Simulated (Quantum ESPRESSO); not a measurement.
A calculation with Quantum ESPRESSO 7.5 of IrRu (native input, structure typed inline):

File pw.in:

```
&CONTROL
  calculation = 'scf'
  prefix = 'pwscf'
  outdir = './tmp'
  pseudo_dir = './pseudo'
  tprnfor = .true.
  tstress = .true.
  disk_io = 'low'
/
&SYSTEM
  ibrav = 0
  celldm(1) = 8
  nat = 2
  ntyp = 2
  ecutwfc = 45
  ecutrho = 360
  nbnd = 23
  occupations = 'smearing'
  smearing = 'fd'
  degauss = 0.00367493
/
&ELECTRONS
  conv_thr = 4d-10
  electron_maxstep = 120
  mixing_beta = 0.5
/
ATOMIC_SPECIES
Ir   192.2170 ir_pbesol_v1.2.uspp.F.UPF
Ru   101.0700 ru_pbesol_v1.2.uspp.F.UPF
CELL_PARAMETERS alat
  0.6436669578396   0.0000000000000   0.0000000000000
 -0.3218334789198   0.5574319370663   0.0000000000000
  0.0000000000000   0.0000000000000   1.0229790596070
ATOMIC_POSITIONS crystal
Ir     0.0000000000    0.0000000000    0.5000000000
Ru     0.6666666667    0.3333333333    0.0000000000
K_POINTS automatic
11 11 6 0 0 0
```

File pp_density.in:

```
&INPUTPP
  prefix = 'pwscf'
  outdir = './tmp'
  filplot = 'density.dat'
  plot_num = 0
/
&PLOT
  nfile = 1
  filepp(1) = 'density.dat'
  iflag = 3
  output_format = 6
  fileout = 'density.cube'
/
```

Contents of pp_potential.in:

```
&INPUTPP
  prefix = 'pwscf'
  outdir = './tmp'
  filplot = 'potential.dat'
  plot_num = 11
/
&PLOT
  nfile = 1
  filepp(1) = 'potential.dat'
  iflag = 3
  output_format = 6
  fileout = 'potential.cube'
/
```

Potentials or basis: GBRV 1.5 PBEsol.

Launch:

```console
$ OMP_NUM_THREADS=1 mpirun -n 2 pw.x -nk 2 -in pw.in > pw.out
$ OMP_NUM_THREADS=1 mpirun -n 1 pp.x -in pp_density.in > pp_density.out
$ OMP_NUM_THREADS=1 mpirun -n 1 pp.x -in pp_potential.in > pp_potential.out
```

The cell comes from a database or a generator and needn't be the stable form of this composition.

Q: Write the same calculation in another form: ASE script, structure from a P1 CIF.

A: As run:

run.py

```python
import numpy as np
from ase.calculators.espresso import Espresso, EspressoProfile
from ase.io import read

atoms = read('IrRu.cif')

input_data = {
    'control': {'calculation': 'scf', 'prefix': 'pwscf', 'outdir': './tmp', 'tprnfor': True, 'tstress': True, 'disk_io': 'nowf'},
    'system': {'ecutwfc': 45.0, 'ecutrho': 360.0, 'nbnd': 23, 'occupations': 'smearing', 'smearing': 'fd', 'degauss': 0.00367493},
    'electrons': {'conv_thr': 4e-10, 'electron_maxstep': 120, 'mixing_beta': 0.5},
}
pseudopotentials = {'Ir': 'ir_pbesol_v1.2.uspp.F.UPF', 'Ru': 'ru_pbesol_v1.2.uspp.F.UPF'}
profile = EspressoProfile(command='mpirun -n 2 pw.x -nk 2', pseudo_dir='pseudo')
dft = Espresso(profile=profile, input_data=input_data, pseudopotentials=pseudopotentials, kpts=(11, 11, 6), koffset=(0, 0, 0))
atoms.calc = dft

print(f'energy {atoms.get_potential_energy():.8f} eV')
print('forces (eV/A)')
print(np.round(atoms.get_forces(), 6))
print('stress (eV/A^3, Voigt)')
print(np.round(atoms.get_stress(), 8))
print(f'Fermi level {dft.get_fermi_level():.4f} eV')
```

Contents of IrRu.cif:

```cif
data_IrRu
_cell_length_a 2.72491108
_cell_length_b 2.72491108
_cell_length_c 4.33069764
_cell_angle_alpha 90.00000000
_cell_angle_beta 90.00000000
_cell_angle_gamma 120.00000000
_space_group_name_H-M_alt 'P1'
_space_group_name_Hall 'P 1'
_space_group_IT_number 1
loop_
_space_group_symop_operation_xyz
'x,y,z'
loop_
_atom_site_label
_atom_site_type_symbol
_atom_site_symmetry_multiplicity
_atom_site_Wyckoff_symbol
_atom_site_fract_x
_atom_site_fract_y
_atom_site_fract_z
_atom_site_occupancy
Ir1 Ir 1 a 0.0000000000 0.0000000000 0.5000000000 1
Ru1 Ru 1 a 0.6666666667 0.3333333333 0.0000000000 1
```

Potentials or basis: GBRV 1.5 PBEsol.

The run is started by

```console
$ OMP_NUM_THREADS=1 python run.py
```

Both were run:

|  | native input, structure typed inline | ASE script, structure from a P1 CIF |
| --- | --- | --- |
| Pressure | -6.3 GPa | -6.3 GPa |
| Band gap on the k mesh | none (metal or under the smearing width) | none (metal or under the smearing width) |

Keys that steer only the numerical path or the files written may differ.

Of two timed runs behind this (PBEsol single point; inputs of 2 atoms), the shorter needed 15 s of wall time and the longer 17 s, on 2 MPI ranks of Arm Neoverse V2. The hosts were shared with other jobs, which can slow a run.
